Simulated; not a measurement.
Molecular dynamics of Ba₄Al₄Si₄H₃

The input (input.yaml):

```yaml
crystal:
  lattice:
    - [-2.167114, 3.753551, 5.262552]
    - [4.334228, 0.0, 5.262552]
    - [4.334228, 7.507102, 0.0]
  atoms:
    - { symbol: Ba, position: [0.00350483, -0.00130052, 1.00571264] }
    - { symbol: Al, position: [0.05783684, 0.41606731, 0.12389882] }
    - { symbol: Si, position: [0.42274845, 0.10222018, 0.11462217] }
    - { symbol: H, position: [0.89796671, 0.19479053, 0.22681017] }
    - { symbol: Ba, position: [0.00190019, -0.01248542, 0.49788058] }
    - { symbol: Al, position: [0.09078318, 0.40085943, 0.63415037] }
    - { symbol: Si, position: [0.40283925, 0.06241818, 0.62477623] }
    - { symbol: Ba, position: [0.51579911, 0.51212107, 0.24685333] }
    - { symbol: Al, position: [0.55638627, 0.92257852, 0.36722799] }
    - { symbol: Si, position: [0.88932135, 0.57903059, 0.3698636] }
    - { symbol: H, position: [0.36828658, 0.71501047, 0.46106595] }
    - { symbol: Ba, position: [0.5063979, 0.5105228, 0.75362604] }
    - { symbol: Al, position: [0.56123522, 0.90284538, 0.87959994] }
    - { symbol: Si, position: [0.90487078, 0.59352567, 0.85511228] }
    - { symbol: H, position: [0.39381075, 0.74496091, 0.96022246] }
basis:
  ecutwfc: 420.0
kpoints:
  mp_grid: { grid: [2, 2, 1] }
hamiltonian:
  xc: pbe
scf:
  occupations: { method: fermi_dirac, width: 0.05 }
  lower_state_search: "off"
md:
  timestep: 0.75
  n_steps: 400
  ensemble: nvt_nose_hoover
  temperature: 1120.0
  initial_velocities: maxwell_boltzmann
  seed: 136849
  nose_hoover: { tau: 100.0, chain_length: 1 }
```

Command:

```bash
$ dft run input.yaml --threads 1 --pin off --max-ram 3072MiB --backend cpu --events-out ev --progress --plain --runs-dir out
```

It goes on from the last frame of an earlier run, with new velocities.

Output, in part (step lines):

```
md step     0: t =     0.00 fs  T =  1120.0 K  F+E_penalty+E_count = -28543.54562210 eV  E_kin = 2.026797 eV  conserved = -28541.51882532 eV  (8 SCF iters)
md step     1: t =     0.75 fs  T =  1126.4 K  F+E_penalty+E_count = -28543.55725077 eV  E_kin = 2.038382 eV  conserved = -28541.51886842 eV  (6 SCF iters)
md step     2: t =     1.50 fs  T =  1124.0 K  F+E_penalty+E_count = -28543.55290254 eV  E_kin = 2.034096 eV  conserved = -28541.51880492 eV  (6 SCF iters)
md step     3: t =     2.25 fs  T =  1113.5 K  F+E_penalty+E_count = -28543.53361847 eV  E_kin = 2.014947 eV  conserved = -28541.51866795 eV  (6 SCF iters)
md step     4: t =     3.00 fs  T =  1095.9 K  F+E_penalty+E_count = -28543.50169505 eV  E_kin = 1.983192 eV  conserved = -28541.51849987 eV  (7 SCF iters)
md step     5: t =     3.75 fs  T =  1073.0 K  F+E_penalty+E_count = -28543.46004443 eV  E_kin = 1.941697 eV  conserved = -28541.51834867 eV  (4 SCF iters)
md step     6: t =     4.50 fs  T =  1046.2 K  F+E_penalty+E_count = -28543.41148892 eV  E_kin = 1.893251 eV  conserved = -28541.51825281 eV  (3 SCF iters)
md step     7: t =     5.25 fs  T =  1016.8 K  F+E_penalty+E_count = -28543.35818050 eV  E_kin = 1.839996 eV  conserved = -28541.51822643 eV  (3 SCF iters)
[... lines left out ...]
md step   400: t =   300.00 fs  T =  1593.7 K  F+E_penalty+E_count = -28541.75527745 eV  E_kin = 2.884103 eV  conserved = -28541.51690306 eV  (7 SCF iters)
```

The steps, from the saved trajectory:

| time (fs) | T (K) | potential energy less start (eV) | conserved less start (meV/atom) |
| --- | --- | --- | --- |
| 0.0 | 1120 | 0.000 | 0.00 |
| 9.8 | 848 | 0.495 | 0.11 |
| 19.5 | 795 | 0.595 | 0.01 |
| 29.2 | 700 | 0.782 | 0.07 |
| 39.0 | 607 | 0.971 | 0.13 |
| 48.8 | 658 | 0.908 | 0.12 |
| 58.5 | 954 | 0.417 | 0.04 |
| 68.2 | 950 | 0.487 | -0.07 |
| 78.0 | 948 | 0.556 | 0.02 |
| 87.8 | 901 | 0.711 | 0.09 |
| 97.5 | 903 | 0.787 | 0.06 |
| 107.2 | 1033 | 0.632 | 0.02 |
| 117.0 | 1016 | 0.763 | 0.03 |
| 126.8 | 581 | 1.629 | 0.15 |
| 136.5 | 663 | 1.551 | 0.13 |
| 146.2 | 1104 | 0.861 | 0.09 |
| 156.0 | 1305 | 0.660 | 0.08 |
| 165.8 | 1231 | 0.946 | 0.04 |
| 175.5 | 1279 | 1.007 | -0.04 |
| 185.2 | 967 | 1.705 | 0.16 |
| 195.0 | 1068 | 1.644 | 0.21 |
| 204.8 | 1655 | 0.753 | 0.10 |
| 214.5 | 1568 | 1.087 | 0.06 |
| 224.2 | 1574 | 1.218 | -0.07 |
| 234.0 | 1462 | 1.560 | 0.23 |
| 243.8 | 1635 | 1.363 | 0.21 |
| 253.5 | 1501 | 1.693 | -0.17 |
| 263.2 | 1264 | 2.201 | 0.30 |
| 273.0 | 1209 | 2.355 | -0.03 |
| 282.8 | 1364 | 2.121 | 0.07 |
| 292.5 | 1410 | 2.090 | 0.19 |

All steps were run. The conserved energy stayed within 0.6 meV per atom of its start (net change 0.13 meV per atom), so the integration is sound. The mean temperature of the second half is 20 % above the set value. A run of 0.3 ps of so small a system gives no equilibrium averages. Limits of this set-up: coarse k mesh, odd electron count without spin.

Mean squared displacements from the first frame to the last, about the centre of mass: Ba 0.11 Å², Al 0.07 Å², Si 0.13 Å², H 0.83 Å².

Last frame:

```xyz
15
Lattice="-2.1671 3.7536 5.2626 4.3342 0.0000 5.2626 4.3342 7.5071 0.0000" Properties=species:S:1:pos:R:3
Ba 4.588 7.538 -0.056
Al 2.075 1.154 2.415
Si -0.031 2.335 2.443
H 0.222 5.013 5.991
Ba 2.119 3.914 0.240
Al 4.266 5.056 2.660
Si 2.184 6.170 2.658
Ba 2.427 3.626 5.343
Al 4.405 5.036 7.667
Si 2.091 6.219 7.496
H 4.830 5.144 4.441
Ba 4.003 7.542 5.412
Al 6.107 8.552 7.577
Si 4.213 10.032 7.436
H 6.306 8.412 5.534
```

Run time: 11 min on 1 thread of Intel(R) Xeon(R) 6975P-C (Granite Rapids), with other jobs on the host, peak memory 0.72 GiB.
